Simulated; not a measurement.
# NbCd3: densities and their differences, part 2 of 2

Aim: see in NbCd3 how the density differs from that of free atoms, which states sit where, how the density follows a moved atom, how compression changes the bonding charge and how the functional moves the density. The geometry is as listed and is not relaxed.

DFT PBEsol, scalar-relativistic, plane waves, PAW. Earlier steps stand in the parts before.

### Step 7. The same cell with LDA

Contents of input.yaml:

```yaml
crystal:
  lattice:
    - [4.215, 0.0, 0.0]
    - [0.0, 4.215, 0.0]
    - [0.0, 0.0, 4.215]
  atoms:
    - { symbol: Nb, position: [0.0, 0.0, 0.0] }
    - { symbol: Cd, position: [0.0, 0.5, 0.5] }
    - { symbol: Cd, position: [0.5, 0.0, 0.5] }
    - { symbol: Cd, position: [0.5, 0.5, 0.0] }
basis:
  ecutwfc: 420
  fft_grid_basis: typed
kpoints:
  mp_grid: { grid: [8, 8, 8] }
hamiltonian:
  xc: lda
  pseudopotentials: { kind: paw }
scf:
  occupations: { method: gaussian, width: 0.05 }
output:
  forces: true
  stress: true
  eigenvalues: true
  bader: true
  write_density: true
  volumetric_format: npy
```

On the command line:

```console
> dft run input.yaml --threads 1 --pin off --max-ram 2560MiB --backend cpu --events-out ev --progress --plain --runs-dir out
```

The program printed:

```text
Warning: RAYON_NUM_THREADS=1 ignored (pool sized by the plan → 1); use --threads N
Engine: dft, aarch64-unknown-linux-gnu
Pseudopotentials: kind: paw
Pseudopotential: Nb, paw, valence charge 13, recommended cutoff 420 eV (normal), Nb.paw
Pseudopotential: Cd, paw, valence charge 20, recommended cutoff 420 eV (normal), Cd.paw
Functional definition: SPW92
  exchange = slater_x
  correlation = pw_c
Crystal: 4 atoms, lattice volume = 74.885 Å³
Basis set: ecut = 420 eV, 1419 PW (Γ)
Bands: 44, of which v1, the nominal top of the filled ones, is band 37 counted from 1 (36 counted from 0)
Symmetry: 48 space group operations
Space group: Pm-3m (ITA 221), of the structure as read, at distance tolerance 4.2e-5 Å
k-points: 35 of 512
Non-local potential: Nb, projectors of the file, l = 0: 3, l = 1: 2, l = 2: 2, l = 3: 1
Non-local potential: Cd, projectors of the file, l = 0: 3, l = 1: 2, l = 2: 2, l = 3: 1
PAW form: soft (Blöchl's): semilocal exchange-correlation on the pseudo side does not see the compensation charge
PAW frozen core: Nb, regenerated for the run's functional, and the local potential with it (the file was generated under x = pbe(κ = 0.804, μ = 0.2195149727645171), c = pbe(β = 0.06672455060314922))
PAW frozen core: Cd, regenerated for the run's functional, and the local potential with it (the file was generated under x = pbe(κ = 0.804, μ = 0.2195149727645171), c = pbe(β = 0.06672455060314922))
PAW one-centre angular grid: Nb, 590 points (default); XC on 64 Gauss nodes
PAW one-centre angular grid: Cd, 590 points (default); XC on 64 Gauss nodes
Initial density: superposition of atomic densities (neutral atoms: chi_scale 0, normalization atom), corrected by the library's trained network
Initial wavefunctions: pseudopotential atomic-orbital guess
Functional: x = slater, c = lda
SCF iter   1: F=—  HF=-28795.984560 eV  |F-HF|=—  |Δ(HF+E_count)|=         —  Δρ=1.18e-2  dr2=1.19e-1  ethr=1.77e-3  ⟨swp⟩=6.3  Hψ=5291  notcnv=0  defer=4
preconditioner: auto → Kerker (q_TF=auto, 2.717 Å⁻¹)  [metal: Δε(μ)=0.043 eV  Ē_g=10.783 eV  σ=0.050 eV  W_gap=0.42  n_scr=26 (ndim 8)  ℏωp=27.5 eV  f_vac=0.000  D(μ)=2.78/eV (n_scr^D=26)]
SCF iter   2: F=—  HF=-28795.958724 eV  |F-HF|=—  |Δ(HF+E_count)|=   2.58e-2  Δρ=4.56e-3  dr2=1.93e-2  ethr=1.63e-4  ⟨swp⟩=3.0  Hψ=2703  notcnv=0  defer=78
SCF iter   3: F=—  HF=-28795.954262 eV  |F-HF|=—  |Δ(HF+E_count)|=   4.46e-3  Δρ=1.18e-3  dr2=1.40e-3  ethr=2.65e-5  ⟨swp⟩=2.3  Hψ=2134  notcnv=0  defer=78
SCF iter   4: F=—  HF=-28795.953875 eV  |F-HF|=—  |Δ(HF+E_count)|=   3.87e-4  Δρ=4.28e-4  dr2=3.84e-4  ethr=1.92e-6  ⟨swp⟩=2.0  Hψ=2297  notcnv=0  defer=78
SCF iter   5: F=—  HF=-28795.953792 eV  |F-HF|=—  |Δ(HF+E_count)|=   8.31e-5  Δρ=1.78e-4  dr2=4.59e-5  ethr=5.26e-7  ⟨swp⟩=2.0  Hψ=1659  notcnv=0  defer=78
SCF iter   6: F=—  HF=-28795.953782 eV  |F-HF|=—  |Δ(HF+E_count)|=   9.82e-6  Δρ=4.84e-5  dr2=2.79e-6  ethr=6.29e-8  ⟨swp⟩=2.1  Hψ=2144  notcnv=0  defer=78
SCF iter   7: F=-28795.953782 eV  HF=-28795.953782 eV  |F-HF|=1.80e-8  |Δ(HF+E_count)|=   4.15e-7  Δρ=9.87e-6  dr2=7.83e-8  ethr=1.37e-10  ⟨swp⟩=7.4  Hψ=6222  notcnv=0
SCF 1 converged in 7 iterations: F = -28795.953782 eV  dr2 = 7.83e-8
SCF converged after 7 iterations
Free energy (F): -28795.953782 eV
Harris-Foulkes:  -28795.953782 eV  (|F-HF|=1.80e-8)
Internal energy: -28795.949783 eV  (E = F + TS)
E sigma→0 (E₀):  -28795.951782 eV
Entropy (-TS):   -0.003999 eV (-1.000 meV/atom)
Fermi energy:    16.572288 eV
--- Per-component energies (eV) ---
  E_band       = -1121.142425
  E_kinetic    = 1910.670029
  E_local      = -9073.159448  (includes V_loc(G=0)·N_el)
  E_nonlocal   = 241.518205
  E_hartree    = 4202.205301
  E_xc         = -704.242678
  E_vxc        = -881.101994  (∫ρ·V_xc dr)
  E_paw        = -14800.475587  (= ΣΔE_a)
  E_vpaw       = -1723.490167  (= ΣTr[D̂ρ^β])
  E_aug_tail   = 0.000045  (compensation charges beyond the density's cutoff)
  E_ewald      = -10575.191049
  E_core_change = 2.725401  (= ΣΔE_core)
  E_smearing   = -0.003999  (= −TS)
  E_closure    = 0.000000  (closes the sum)
  Σ components = -28795.953782   (vs F -28795.953782, Δ=0.00e0)
--- Forces (eV/Å), atoms counted from 1 ---
  atom   1  Nb    -0.00000000     0.00000000    -0.00000000
  atom   2  Cd     0.00000000     0.00000000     0.00000000
  atom   3  Cd    -0.00000000    -0.00000000    -0.00000000
  atom   4  Cd     0.00000000     0.00000000    -0.00000000
  max |Σ_I F_I| component: 1.80e-28 eV/Å
--- Stress (GPa, compression-positive) ---
       -2.556490       0.000000       0.000000
       -0.000000      -2.556490      -0.000000
        0.000000       0.000000      -2.556490
  P = ⅓ Tr σ = -2.5565 GPa (-25.565 kbar)
--- Band table (eV; the first three rows and the last of 35) ---
  k-point 0: bands = ["-85.6743", "-85.6681", "-85.6681", "-46.8387", "-46.8387", "-46.8387", "-46.7785", "-46.7785", "-46.7785", "-46.7741", "-46.7741", "-46.7741", "-38.1437", "-14.2559", "-14.2559", "-14.2559", "6.9322", "7.1683", "7.1683", "7.1683", "7.4418", "7.4418", "7.9118", "8.2139", "8.2139", "8.2139", "8.6279", "8.6279", "9.0140", "9.1205", "9.1205", "9.1205", "15.6685", "15.6685", "16.7999", "16.7999", "16.7999", "17.9076", "17.9076", "17.9076", "22.2068", "22.4478", "22.4478", "24.1078"]
  k-point 1: bands = ["-85.6741", "-85.6684", "-85.6681", "-46.8380", "-46.8380", "-46.8374", "-46.7787", "-46.7787", "-46.7785", "-46.7755", "-46.7746", "-46.7746", "-38.1435", "-14.2594", "-14.2561", "-14.2561", "6.9908", "7.1907", "7.2222", "7.2222", "7.4735", "7.5006", "8.0607", "8.1902", "8.2259", "8.2259", "8.5899", "8.6303", "8.9752", "9.0244", "9.0244", "9.1206", "14.8611", "15.6839", "16.5493", "16.5493", "17.0219", "17.8936", "18.2704", "18.2704", "21.7649", "22.3035", "23.2143", "24.2092"]
  k-point 2: bands = ["-85.6735", "-85.6689", "-85.6681", "-46.8363", "-46.8363", "-46.8342", "-46.7796", "-46.7796", "-46.7790", "-46.7786", "-46.7754", "-46.7754", "-38.1431", "-14.2677", "-14.2565", "-14.2565", "7.1471", "7.2495", "7.3792", "7.3792", "7.5516", "7.6612", "8.1278", "8.2495", "8.2495", "8.3238", "8.6329", "8.6722", "8.7753", "8.7753", "8.8672", "9.1208", "13.3829", "15.7259", "16.1355", "16.1355", "17.2854", "17.8603", "19.0632", "19.0632", "20.7491", "22.3006", "23.8662", "23.8662"]
  k-point 34: bands = ["-85.6702", "-85.6702", "-85.6702", "-46.8676", "-46.8091", "-46.8091", "-46.8012", "-46.8012", "-46.8012", "-46.7620", "-46.7620", "-46.7620", "-38.1420", "-14.2709", "-14.2709", "-14.2709", "7.2777", "7.3019", "7.3019", "7.3019", "7.8559", "7.8559", "7.8559", "8.2520", "8.2520", "8.2520", "8.4109", "8.4109", "9.0097", "9.0097", "9.0097", "14.1739", "14.1739", "14.1739", "14.2284", "15.4242", "15.4242", "15.4242", "18.1263", "18.1263", "20.3881", "20.8994", "20.8994", "20.8994"]
--- Bader charges: 4 sites ---
  site symbol  charge [e]  shift [e]
     0     Nb      0.7346     0.0000
     1     Cd     -0.2449     0.0000
     2     Cd     -0.2449     0.0000
     3     Cd     -0.2449     0.0000
  estimated error of the sums over rays = 3.8e-4 e
```

Wall time 25 s (1 thread of Arm Neoverse N1, shared host); peak memory 0.36 GiB.

Density with LDA less that of the base run, valid outside the PAW spheres.

The difference in a lattice plane of the grid's cell (edges 4.21 and 4.21 Å, at 0.000 of the third edge), which holds Nb and Cd.

Values in 10⁻³ e/Å³, 12 rows by 12 columns:
```
 19.50   1.05  -3.41   2.40  -1.24  -2.67  -2.93  -2.67  -1.24   2.40  -3.41   1.05
 -3.42  -3.41   1.29   0.63  -1.28  -1.09  -0.85  -1.09  -1.28   0.63   1.29  -3.41
  3.26   2.40   0.63  -0.41   1.28   3.51   4.28   3.51   1.28  -0.41   0.63   2.40
 -0.89  -1.24  -1.28   1.28   5.12   2.42  -1.89   2.42   5.12   1.28  -1.28  -1.24
 -2.93  -2.67  -1.09   3.51   2.42 -11.24  -7.72 -11.24   2.42   3.51  -1.09  -2.67
 -3.30  -2.93  -0.85   4.28  -1.89  -7.72  24.05  -7.72  -1.89   4.28  -0.85  -2.93
 -2.93  -2.67  -1.09   3.51   2.42 -11.24  -7.72 -11.24   2.42   3.51  -1.09  -2.67
 -0.89  -1.24  -1.28   1.28   5.12   2.42  -1.89   2.42   5.12   1.28  -1.28  -1.24
  3.26   2.40   0.63  -0.41   1.28   3.51   4.28   3.51   1.28  -0.41   0.63   2.40
 -3.42  -3.41   1.29   0.63  -1.28  -1.09  -0.85  -1.09  -1.28   0.63   1.29  -3.41
 19.50   1.05  -3.41   2.40  -1.24  -2.67  -2.93  -2.67  -1.24   2.40  -3.41   1.05
 29.79  19.50  -3.42   3.26  -0.89  -2.93  -3.30  -2.93  -0.89   3.26  -3.42  19.50
```
Columns run along the first of these edges and rows up along the second, over one cell in 12 and 12 even steps from the bottom left corner. Atoms in the plane (fractional): Nb at (0.00, 0.00), Cd at (0.50, 0.50).

> How does the change of level move the electrons?

LDA has more density at the edge of the Cd core regions (up to 0.005 e/Å³) and less 2.1 Å from a Nb nucleus (by 0.003 e/Å³). Bader charges are Nb +0.73 and Cd −0.24 e with PBEsol and Nb +0.73 and Cd −0.24 e with LDA.

### Step 8. What came out

The summary covers parts 1 to 2.

```
                          quantity                                                  value
                   gap on the mesh                                           none (metal)
                          pressure                                                1.3 GPa
                     Bader charges                                   Nb +0.73, Cd -0.24 e
     the states at the Fermi level                                           Nb 4d (95 %)
stiffness against the shift of Cd3                                              6.0 eV/Å²
                    at 94 % volume  9.8 GPa, gap none (metal), Bader Nb +0.75, Cd -0.25 e
                          with LDA          gap none (metal), -2.6 GPa, 25 s against 28 s
```

Cd–Nb goes from 2.98 to 2.92 Å with the volume, and the deformation density at its midpoint stays at +0.04 e/Å³. LDA has more density at the edge of the Cd core regions (up to 0.005 e/Å³) and less 2.1 Å from a Nb nucleus (by 0.003 e/Å³).
